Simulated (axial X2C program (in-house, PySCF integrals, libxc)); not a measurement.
# SeGe: bond curves with and without spin–orbit coupling

What are the state, bond length, wavenumber and bond energy of SeGe, and what does spin–orbit coupling change?

The runs use an in-house X2C program for linear molecules on PySCF integrals; all-electron X2C, Se dyall-cv3z, Ge dyall-cv3z.

All values are calculated.

**What was measured.**

From Huber and Herzberg, Constants of Diatomic Molecules, 1979, for the gas: bond length Re 2.13463 Å; harmonic wavenumber ωe 408.7 cm⁻¹.

The results are compared with them further down.

**1. Input**

File task.json:

```json
{"zs": [34, 32], "q": 0, "bas": ["dyall-cv3z", "dyall-cv3z"], "levels": ["PBE0", "HF", "M06"], "cc": true, "r0": 2.18, "thr": -1.0, "nmax": 90, "npts": 10, "nst": 2, "ntry": 6}
```

Keys: zs atomic numbers; q charge; bas basis sets; levels methods (HF also brings MP2); cc coupled cluster on or off; r0 starting distance in Å; thr threshold in hartree for freezing inner shells (an s shell follows its p shell); nmax most natural virtual spinors; npts points asked for on the curve; nst determinants followed; ntry starts of the search.

Started as:

```console
$ python so2c.py task.json out
```

Spin-free means the one-electron spin-free X2C Hamiltonian; two-component (2c) means X2C with spin–orbit coupling and atomic mean-field two-electron Coulomb and Gaunt terms. Basis: Se dyall-cv3z contracted to [8s9p6d4f1g], Ge dyall-cv3z contracted to [9s9p7d4f1g]; Gaussian nuclei, density fitting. Masses: Se 79.917 u, Ge 73.921 u.

Notation: σ, π±, δ± give the projection m of an orbital's angular momentum (0, ±1, ±2), α and β its spin, Λ and M_S the sums; ω is the projection of a spinor's total angular momentum and Ω the sum. Logs are in hartree.

The results follow Hamiltonian by Hamiltonian and level by level.

**2. Which state to follow**

Determinants are compared with PBE0 at 2.180 Å.

Spin-free determinants:

```tsv
ΔE (eV)	state	open shells
0.00	M_S = 0, Λ = 0	closed shell
2.86	M_S = 1, Λ = 2	beyond closed shells: 2 × π+α, π+β, π-α
2.86	M_S = 1, Λ = 0	beyond closed shells: π+α, π+β, 2 × π-α
2.98	M_S = 1, Λ = 1	beyond closed shells: σα, π+α
3.07	M_S = 0, Λ = 2	beyond closed shells: π+α, 2 × π+β, π-α
3.29	M_S = 0, Λ = 1	beyond closed shells: σα, π+β
```

Two-component determinants:

```json
{"ΔE (eV)": "0.00", "state": "Ω = 0", "open shells": "closed shell"}
{"ΔE (eV)": "2.69", "state": "Ω = 1", "open shells": "excess of +ω over −ω: ω = -1/2, ω = 3/2"}
{"ΔE (eV)": "2.84", "state": "Ω = 3", "open shells": "excess of +ω over −ω: 2 × ω = 3/2"}
{"ΔE (eV)": "2.88", "state": "Ω = 1", "open shells": "excess of +ω over −ω: 2 × ω = 1/2"}
{"ΔE (eV)": "2.90", "state": "Ω = 2", "open shells": "excess of +ω over −ω: ω = 1/2, ω = 3/2"}
{"ΔE (eV)": "3.03", "state": "Ω = 1", "open shells": "excess of +ω over −ω: ω = -1/2, ω = 3/2"}
{"ΔE (eV)": "3.05", "state": "Ω = 2", "open shells": "excess of +ω over −ω: ω = 1/2, ω = 3/2"}
```

**3. PBE0, spin-free**

State followed: M_S = 0, Λ = 0 (closed shell). The scan is laid around 2.138 Å, a first estimate of the minimum, and this SCF restarts from the orbitals of the search.

Output at 2.138 Å:

```text
spin-free X2C-1e  PBE0
basis functions 210  fitting functions 1204  grid points 5798
iter        total energy     max residual
   1      -4526.750119883     5.51e+00
   2      -4528.186317966     1.50e-01
   3      -4528.315406731     1.80e-01
   4      -4528.325001368     6.13e-02
   5      -4528.327234240     2.34e-02
   6      -4528.327756124     1.97e-02
   7      -4528.327899647     1.15e-02
   8      -4528.327971090     1.85e-03
   9      -4528.327975357     2.23e-03
  10      -4528.327978653     1.10e-04
  11      -4528.327978669     9.97e-05
  12      -4528.327978702     1.91e-05
  13      -4528.327978702     2.96e-06
converged
one-electron -6841.27736002  Coulomb 2212.01853378  exact exchange -41.34006353  xc functional -127.02039177  nuclear repulsion 269.29130284
```

Along the bond, energies from the lowest point:

```
R (Å)  E (eV)  μ (D)  HOMO (eV)  LUMO (eV)  iterations
1.860  1.3259   0.68      -7.45      -1.77          26
1.946  0.5477   1.06      -7.56      -1.98          21
2.010  0.2147   1.35      -7.62      -2.14          19
2.074  0.0441   1.64      -7.67      -2.29          18
2.138  0.0000   1.93      -7.53      -2.44          13
2.213  0.0696   2.25      -7.35      -2.61          17
2.288  0.2360   2.57      -7.18      -2.77          16
2.384  0.5480   2.97      -6.99      -2.97          17
2.502  1.0232   3.42      -6.78      -3.19          16
2.672  1.7987   4.01      -6.54      -3.47          16
```

Dipoles are positive if Ge is the positive end.

Outer orbitals at the reference distance:

| symmetry | occupied | ε (eV) | atomic character |
| --- | --- | --- | --- |
| δ+α | yes | -33.50 | 100% Ge d |
| δ-α | yes | -33.50 | 100% Ge d |
| σα | yes | -33.37 | 100% Ge d |
| π-α | yes | -33.35 | 100% Ge d |
| π+α | yes | -33.35 | 100% Ge d |
| σα | yes | -19.52 | 66% Se s, 16% Ge s, 10% Ge p |
| σα | yes | -13.08 | 55% Ge s, 26% Se p, 12% Se s |
| σα | yes | -7.69 | 43% Se p, 39% Ge p, 14% Ge s |
| π-α | yes | -7.53 | 70% Se p, 24% Ge p, 4% Ge d |
| π+α | yes | -7.53 | 70% Se p, 24% Ge p, 4% Ge d |
| π+α | no | -2.44 | 69% Ge p, 20% Se p, 5% Se d |
| π-α | no | -2.44 | 69% Ge p, 20% Se p, 5% Se d |
| σα | no | 0.55 | 55% Ge p, 19% Ge d, 12% Se p |
| σα | no | 2.19 | 75% Ge s, 11% Se d, 6% Se s |

PBE0 fields in the half plane through the axis: z from -2.4 to 4.5 Å across, distance from the axis 0.15 to 2.25 Å upwards; Se lies at z = 0 and Ge at z = 2.138 Å; the ELF is damped to zero where the density is low.

log10 density (e/bohr³). Ten even steps from '0' (-4.55 ) to '9' (1.42 ):
```
001112222222222222211100
011222333333333332222110
012233344444333333332211
112334444444444444433221
122344555555555555443321
123445566655555665544322
223455677766567776554332
223455689866668997554332
```

ELF. Ten even steps from '0' (0.00 ) to '9' (0.95 ):
```
000000122222110001000000
000012344444321223331000
000134566665433346665300
001356777776544467888630
012578887777643357999862
014688743467631124899984
025788325237513642699996
025787272716517283499996
```

Re = 2.132 Å, ωe = 413 cm⁻¹, ωexe = 0.749 cm⁻¹, Be = 0.09655 cm⁻¹, De = 5.06 eV, μ = 1.90 D.

**4. HF, spin-free**

Output at 2.138 Å:

```text
spin-free X2C-1e  HF
basis functions 210  fitting functions 1204  grid points 5798
iter        total energy     max residual
   1      -4525.327777534     2.87e-01
   2      -4525.363201276     1.03e-02
   3      -4525.364407690     1.32e-02
   4      -4525.364782741     3.35e-03
   5      -4525.364806559     4.62e-04
   6      -4525.364812022     7.95e-04
   7      -4525.364812744     1.05e-04
   8      -4525.364812855     4.74e-05
   9      -4525.364812866     1.50e-05
  10      -4525.364812867     1.21e-06
converged
one-electron -6841.27319193  Coulomb 2212.15187757  exact exchange -165.53480135  xc functional 0.00000000  nuclear repulsion 269.29130284
```

Re = 2.116 Å, ωe = 440 cm⁻¹, ωexe = 0.715 cm⁻¹, Be = 0.09805 cm⁻¹, De = 2.72 eV, μ = 2.47 D.

**5. M06, spin-free**

The SCF at the reference distance of 2.138 Å:

```text
spin-free X2C-1e  M06
basis functions 210  fitting functions 1204  grid points 5798
iter        total energy     max residual
   1      -4528.873096463     1.49e-01
   2      -4528.877162149     5.03e-03
   3      -4528.877458199     9.31e-03
   4      -4528.877497203     1.68e-03
   5      -4528.877515689     1.24e-03
   6      -4528.877517299     1.69e-04
   7      -4528.877517669     1.43e-04
   8      -4528.877517715     4.76e-05
   9      -4528.877517729     1.10e-05
  10      -4528.877517730     4.92e-06
converged
one-electron -6841.26256020  Coulomb 2212.01323637  exact exchange -44.65066736  xc functional -124.26882939  nuclear repulsion 269.29130284
```

Re = 2.142 Å, ωe = 406 cm⁻¹, ωexe = 0.761 cm⁻¹, Be = 0.09571 cm⁻¹, De = 5.16 eV, μ = 1.95 D.

**6. MP2 and beyond, spin-free**

Correlated methods: 10 electrons correlated (frozen shells, counted by type: Se 3 s, 2 p, 1 d; Ge 3 s, 2 p, 1 d), 250 virtual spinors in MP2, 88 natural virtuals in coupled cluster.

Output of the correlated part at 2.138 Å:

```text
correlated 10  virtual 250  natural virtual 88  E(MP2) -0.239274597  MP2 remainder -0.006963668
iter   CCSD correlation   residual
   1     -0.239837079   1.47e-01
   2     -0.247286340   6.61e-02
   3     -0.250239038   2.79e-02
   4     -0.250273594   8.96e-03
   5     -0.250342427   3.51e-03
   6     -0.250344263   1.04e-03
   7     -0.250347615   2.49e-04
   8     -0.250349561   7.46e-05
   9     -0.250348660   2.04e-05
  10     -0.250348812   5.71e-06
  11     -0.250348696   1.77e-06
  12     -0.250348695   5.61e-07
(T) -0.015661164  T1 0.0361  D1 0.0532  max T2 0.071
```

T1 in the output is the amplitude norm over the root of the electron number; divide by √2 for the Lee–Taylor value.

MP2: Re = 2.153 Å, ωe = 404 cm⁻¹, Be = 0.09473 cm⁻¹, De = 5.04 eV.

CCSD: Re = 2.143 Å, ωe = 414 cm⁻¹, ωexe = 0.738 cm⁻¹, Be = 0.09555 cm⁻¹, De = 4.62 eV. T1 at Re = 0.026 (Lee–Taylor, the printed value over √2).

CCSD(T): Re = 2.159 Å, ωe = 397 cm⁻¹, ωexe = 0.829 cm⁻¹, Be = 0.09418 cm⁻¹, De = 4.91 eV. T1 at Re = 0.027 (Lee–Taylor, the printed value over √2).

**7. The spin-free curves together**

Energy (eV) of the followed determinant, spin-free, from each level's lowest point:

```
R (Å)   PBE0     HF    MP2   CCSD  CCSD(T)    M06
1.860  1.326  1.278  1.512    n/a      n/a  1.401
1.946  0.548  0.496  0.664  0.627    0.686  0.596
2.010  0.215  0.172  0.286  0.261    0.302  0.245
2.074  0.044  0.019  0.078  0.064    0.086  0.059
2.138  0.000  0.000  0.000  0.000    0.000  0.000
2.213  0.070  0.106  0.036  0.053    0.025  0.053
2.288  0.236  0.316  0.173  0.208    0.149  0.204
2.384  0.548  0.690  0.455  0.512    0.409  0.497
2.502  1.023  1.247  0.907    n/a      n/a  0.948
2.672  1.799  2.140  1.700    n/a      n/a  1.690
```

**8. PBE0, 2c**

State followed: Ω = 0 (closed shell). The scan is laid around 2.138 Å, a first estimate of the minimum, and this SCF restarts from the orbitals of the search.

Output at 2.138 Å:

```text
two-component X2C + atomic mean field  PBE0
basis functions 210  fitting functions 1204  grid points 5798
iter        total energy     max residual
   1      -4525.249229588     4.67e+00
   2      -4526.694610452     1.53e-01
   3      -4526.822796089     1.50e-01
   4      -4526.832432595     5.31e-02
   5      -4526.834691841     1.99e-02
   6      -4526.835368723     1.77e-02
   7      -4526.835569442     9.77e-03
   8      -4526.835638456     1.41e-03
   9      -4526.835643531     1.86e-03
  10      -4526.835646846     1.20e-04
  11      -4526.835646868     9.61e-05
  12      -4526.835646905     1.66e-05
  13      -4526.835646905     3.19e-06
converged
one-electron -6837.43118779  Coulomb 2211.21619273  exact exchange -41.32408569  xc functional -126.97117997  nuclear repulsion 269.29130284  atomic mean-field constant -1.61668903
```

Along the bond, energies from the lowest point:

```
R (Å)  E (eV)  μ (D)  HOMO (eV)  LUMO (eV)  iterations
1.860  1.3360   0.67      -7.44      -1.84          26
1.946  0.5543   1.05      -7.55      -2.05          22
2.010  0.2189   1.34      -7.61      -2.21          20
2.074  0.0462   1.63      -7.60      -2.36          19
2.138  0.0000   1.92      -7.43      -2.51          13
2.213  0.0673   2.24      -7.24      -2.67          17
2.288  0.2315   2.56      -7.07      -2.83          16
2.384  0.5407   2.95      -6.88      -3.03          17
2.502  1.0122   3.39      -6.67      -3.25          16
2.672  1.7818   3.98      -6.42      -3.53          16
```

Dipoles are positive if Ge is the positive end.

Outer spinors at the reference distance:

```json
{"ω": "3/2", "occupied": "yes", "ε (eV)": "-33.81", "atomic character": "100% Ge d", "λ mixture": "87% δ, 13% π"}
{"ω": "1/2", "occupied": "yes", "ε (eV)": "-33.69", "atomic character": "100% Ge d", "λ mixture": "58% π, 42% σ"}
{"ω": "5/2", "occupied": "yes", "ε (eV)": "-33.29", "atomic character": "100% Ge d", "λ mixture": "100% δ"}
{"ω": "3/2", "occupied": "yes", "ε (eV)": "-33.16", "atomic character": "100% Ge d", "λ mixture": "87% π, 13% δ"}
{"ω": "1/2", "occupied": "yes", "ε (eV)": "-33.15", "atomic character": "100% Ge d", "λ mixture": "58% σ, 42% π"}
{"ω": "1/2", "occupied": "yes", "ε (eV)": "-19.52", "atomic character": "66% Se s, 16% Ge s, 10% Ge p", "λ mixture": "100% σ"}
{"ω": "1/2", "occupied": "yes", "ε (eV)": "-13.08", "atomic character": "55% Ge s, 26% Se p, 12% Se s", "λ mixture": "100% σ"}
{"ω": "1/2", "occupied": "yes", "ε (eV)": "-7.76", "atomic character": "54% Se p, 32% Ge p, 10% Ge s", "λ mixture": "65% σ, 35% π"}
{"ω": "1/2", "occupied": "yes", "ε (eV)": "-7.58", "atomic character": "60% Se p, 31% Ge p, 4% Ge s", "λ mixture": "65% π, 35% σ"}
{"ω": "3/2", "occupied": "yes", "ε (eV)": "-7.43", "atomic character": "70% Se p, 25% Ge p, 4% Ge d", "λ mixture": "100% π"}
{"ω": "1/2", "occupied": "no", "ε (eV)": "-2.51", "atomic character": "70% Ge p, 20% Se p, 5% Se d", "λ mixture": "100% π"}
{"ω": "3/2", "occupied": "no", "ε (eV)": "-2.36", "atomic character": "68% Ge p, 21% Se p, 5% Se d", "λ mixture": "100% π"}
{"ω": "1/2", "occupied": "no", "ε (eV)": "0.56", "atomic character": "55% Ge p, 19% Ge d, 12% Se p", "λ mixture": "100% σ"}
{"ω": "1/2", "occupied": "no", "ε (eV)": "2.19", "atomic character": "75% Ge s, 11% Se d, 6% Se s", "λ mixture": "100% σ"}
```

PBE0 fields in the half plane through the axis: z from -2.4 to 4.5 Å across, distance from the axis 0.15 to 2.25 Å upwards; Se lies at z = 0 and Ge at z = 2.138 Å; the ELF is damped to zero where the density is low.

log10 density (e/bohr³). Ten even steps from '0' (-4.55 ) to '9' (1.42 ):
```
001112222222222222211100
011222333333333332222110
012233344444333333332211
112334444444444444433221
122344555555555555443321
123445566655555665544322
223455677766567776554332
223455689866668997554332
```

ELF. Ten even steps from '0' (0.00 ) to '9' (0.95 ):
```
000000122222110001000000
000012344444321223331000
000134566665433346665300
001356777776544467888630
012578887777643357999862
014688743467631124899984
025788325237513642699996
025787272716517283499996
```

Re = 2.134 Å, ωe = 412 cm⁻¹, ωexe = 0.752 cm⁻¹, Be = 0.09643 cm⁻¹, De = 4.99 eV, μ = 1.90 D.

**9. HF, 2c**

The SCF at the reference distance of 2.138 Å:

```text
two-component X2C + atomic mean field  HF
basis functions 210  fitting functions 1204  grid points 5798
iter        total energy     max residual
   1      -4523.836724015     2.86e-01
   2      -4523.872097719     1.03e-02
   3      -4523.873301175     1.31e-02
   4      -4523.873672466     3.36e-03
   5      -4523.873696177     3.83e-04
   6      -4523.873701657     7.81e-04
   7      -4523.873702383     1.00e-04
   8      -4523.873702508     4.93e-05
   9      -4523.873702529     1.87e-05
  10      -4523.873702534     8.70e-06
  11      -4523.873702539     4.93e-06
  12      -4523.873702539     1.48e-06
converged
one-electron -6837.42652939  Coulomb 2211.34889411  exact exchange -165.47068107  xc functional 0.00000000  nuclear repulsion 269.29130284  atomic mean-field constant -1.61668903
```

Re = 2.117 Å, ωe = 439 cm⁻¹, ωexe = 0.723 cm⁻¹, Be = 0.09792 cm⁻¹, De = 2.64 eV, μ = 2.46 D.

**10. M06, 2c**

Output at 2.138 Å:

```text
two-component X2C + atomic mean field  M06
basis functions 210  fitting functions 1204  grid points 5798
iter        total energy     max residual
   1      -4527.381203349     1.49e-01
   2      -4527.385274399     4.97e-03
   3      -4527.385568181     9.25e-03
   4      -4527.385606935     1.68e-03
   5      -4527.385625294     1.23e-03
   6      -4527.385626895     1.42e-04
   7      -4527.385627262     1.41e-04
   8      -4527.385627307     4.24e-05
   9      -4527.385627322     1.09e-05
  10      -4527.385627322     4.89e-06
converged
one-electron -6837.41667118  Coulomb 2211.21132676  exact exchange -44.63345880  xc functional -124.22143792  nuclear repulsion 269.29130284  atomic mean-field constant -1.61668903
```

Re = 2.143 Å, ωe = 405 cm⁻¹, ωexe = 0.765 cm⁻¹, Be = 0.09559 cm⁻¹, De = 5.04 eV, μ = 1.94 D.

**11. Correlated methods, 2c**

Correlated methods: 10 electrons correlated (frozen shells, counted by type: Se 3 s, 2 p, 1 d; Ge 3 s, 2 p, 1 d), 250 virtual spinors in MP2, 90 natural virtuals in coupled cluster.

Output of the correlated part at 2.138 Å:

```text
correlated 10  virtual 250  natural virtual 90  E(MP2) -0.239020578  MP2 remainder -0.006650758
iter   CCSD correlation   residual
   1     -0.239897206   1.47e-01
   2     -0.247332537   6.60e-02
   3     -0.250274976   2.79e-02
   4     -0.250310258   8.96e-03
   5     -0.250379224   3.52e-03
   6     -0.250381073   1.05e-03
   7     -0.250384499   2.62e-04
   8     -0.250386538   8.92e-05
   9     -0.250385509   3.65e-05
  10     -0.250385768   1.97e-05
  11     -0.250385504   9.91e-06
  12     -0.250385612   4.06e-06
  13     -0.250385620   1.30e-06
(T) -0.015678438  T1 0.0360  D1 0.0547  max T2 0.070
```

MP2: Re = 2.154 Å, ωe = 404 cm⁻¹, Be = 0.09464 cm⁻¹, De = 4.91 eV.

CCSD: Re = 2.145 Å, ωe = 413 cm⁻¹, ωexe = 0.745 cm⁻¹, Be = 0.09543 cm⁻¹, De = 4.50 eV. T1 at Re = 0.026 (Lee–Taylor, the printed value over √2).

CCSD(T): Re = 2.160 Å, ωe = 396 cm⁻¹, ωexe = 0.828 cm⁻¹, Be = 0.09408 cm⁻¹, De = 4.78 eV. T1 at Re = 0.027 (Lee–Taylor, the printed value over √2).

**12. The 2c curves together**

Energy (eV) of the followed determinant, 2c, from each level's lowest point:

```
R (Å)   PBE0     HF    MP2   CCSD  CCSD(T)    M06
1.860  1.336  1.290  1.521    n/a      n/a  1.412
1.946  0.554  0.504  0.669  0.634    0.692  0.602
2.010  0.219  0.177  0.290  0.265    0.306  0.250
2.074  0.046  0.022  0.079  0.066    0.088  0.061
2.138  0.000  0.000  0.000  0.000    0.000  0.000
2.213  0.067  0.103  0.034  0.050    0.023  0.051
2.288  0.231  0.310  0.170  0.203    0.145  0.200
2.384  0.541  0.680  0.451  0.504    0.403  0.489
2.502  1.012  1.230  0.904    n/a      n/a  0.937
2.672  1.782  2.110  1.706    n/a      n/a  1.671
```

The whole job took 2.7 min on 1 thread of Intel Xeon at 2.80GHz (Skylake/Cascade Lake), shared host; peak memory 0.68 GiB.

**13. Constants**

Lowest determinant that the search found at its distance, spin-free: M_S = 0, Λ = 0 (closed shell).

Lowest determinant that the search found at its distance, 2c: Ω = 0 (closed shell).

```json
{"Hamiltonian": "spin-free", "level": "PBE0", "Re (Å)": "2.132", "ωe (cm⁻¹)": "413", "De (eV)": "5.06", "μ (D)": "1.90"}
{"Hamiltonian": "spin-free", "level": "HF", "Re (Å)": "2.116", "ωe (cm⁻¹)": "440", "De (eV)": "2.72", "μ (D)": "2.47"}
{"Hamiltonian": "spin-free", "level": "MP2", "Re (Å)": "2.153", "ωe (cm⁻¹)": "404", "De (eV)": "5.04", "μ (D)": "n/a"}
{"Hamiltonian": "spin-free", "level": "CCSD", "Re (Å)": "2.143", "ωe (cm⁻¹)": "414", "De (eV)": "4.62", "μ (D)": "n/a"}
{"Hamiltonian": "spin-free", "level": "CCSD(T)", "Re (Å)": "2.159", "ωe (cm⁻¹)": "397", "De (eV)": "4.91", "μ (D)": "n/a"}
{"Hamiltonian": "spin-free", "level": "M06", "Re (Å)": "2.142", "ωe (cm⁻¹)": "406", "De (eV)": "5.16", "μ (D)": "1.95"}
{"Hamiltonian": "2c", "level": "PBE0", "Re (Å)": "2.134", "ωe (cm⁻¹)": "412", "De (eV)": "4.99", "μ (D)": "1.90"}
{"Hamiltonian": "2c", "level": "HF", "Re (Å)": "2.117", "ωe (cm⁻¹)": "439", "De (eV)": "2.64", "μ (D)": "2.46"}
{"Hamiltonian": "2c", "level": "MP2", "Re (Å)": "2.154", "ωe (cm⁻¹)": "404", "De (eV)": "4.91", "μ (D)": "n/a"}
{"Hamiltonian": "2c", "level": "CCSD", "Re (Å)": "2.145", "ωe (cm⁻¹)": "413", "De (eV)": "4.50", "μ (D)": "n/a"}
{"Hamiltonian": "2c", "level": "CCSD(T)", "Re (Å)": "2.160", "ωe (cm⁻¹)": "396", "De (eV)": "4.78", "μ (D)": "n/a"}
{"Hamiltonian": "2c", "level": "M06", "Re (Å)": "2.143", "ωe (cm⁻¹)": "405", "De (eV)": "5.04", "μ (D)": "1.94"}
```

Dipoles are positive if Ge is the positive end.

Measured (Huber and Herzberg, Constants of Diatomic Molecules, 1979): Re = 2.134629 Å, ωe = 408.7 cm⁻¹.

Differences from the measured constants (2c results):

```
  level  Re (mÅ)  ωe (%)
   PBE0       -1    +0.8
     HF      -17    +7.3
    MP2      +19    -1.1
   CCSD      +10    +1.1
CCSD(T)      +25    -3.1
    M06       +8    -0.8
```

Time per point (s) on 1 thread of Intel Xeon at 2.80GHz (Skylake/Cascade Lake), shared host (2c runs; CCSD comes with the CCSD(T) run); the times are rough: PBE0 1.1, HF 0.64, MP2 0.82, CCSD(T) 5.1, M06 1.7.

The cheapest levels within 11 mÅ and 2.5 % of the measured constants: PBE0 (1.1 s), M06 (1.7 s). The dearest run takes 5.1 s.

What this shows: Judged by the measured constants: best bond length PBE0 (-1 mÅ), worst CCSD(T) (+25 mÅ); best wavenumber PBE0 and M06 (0.8 % off), worst HF (+7.3 %). Hartree–Fock makes the bond too short and too stiff against this reference, as it mostly does. At CCSD(T), going from spin-free to two-component changes Re by +1 mÅ, ωe by -0.2 %, which is small (part of it comes from the scalar share of the two-electron terms). De moves by -0.13 eV; both De rest on single-determinant atoms, which can miss part of an open shell's spin–orbit lowering.

De refers to Se + Ge, each in the lowest determinant found, which need not be this curve's own limit. The state is a single determinant with fixed occupations, the lowest that a limited PBE0 search found. The closed shell is kept restricted; where the fragments are open shells, the energy then runs too high at long range. De is counted from the lowest determinant-based energies of the atoms at the same level, without counterpoise correction. CCSD and (T) use frozen natural virtuals with an MP2 correction for the truncation. The meta-GGAs lack a current-density term, which matters for open shells with orbital currents, atoms included. With the outer-core shells frozen, correlated bond lengths of heavy atoms tend to come out a few hundredths of an ångström too long. T1 at Re is 0.027 (Lee–Taylor), above the customary mark of 0.02.
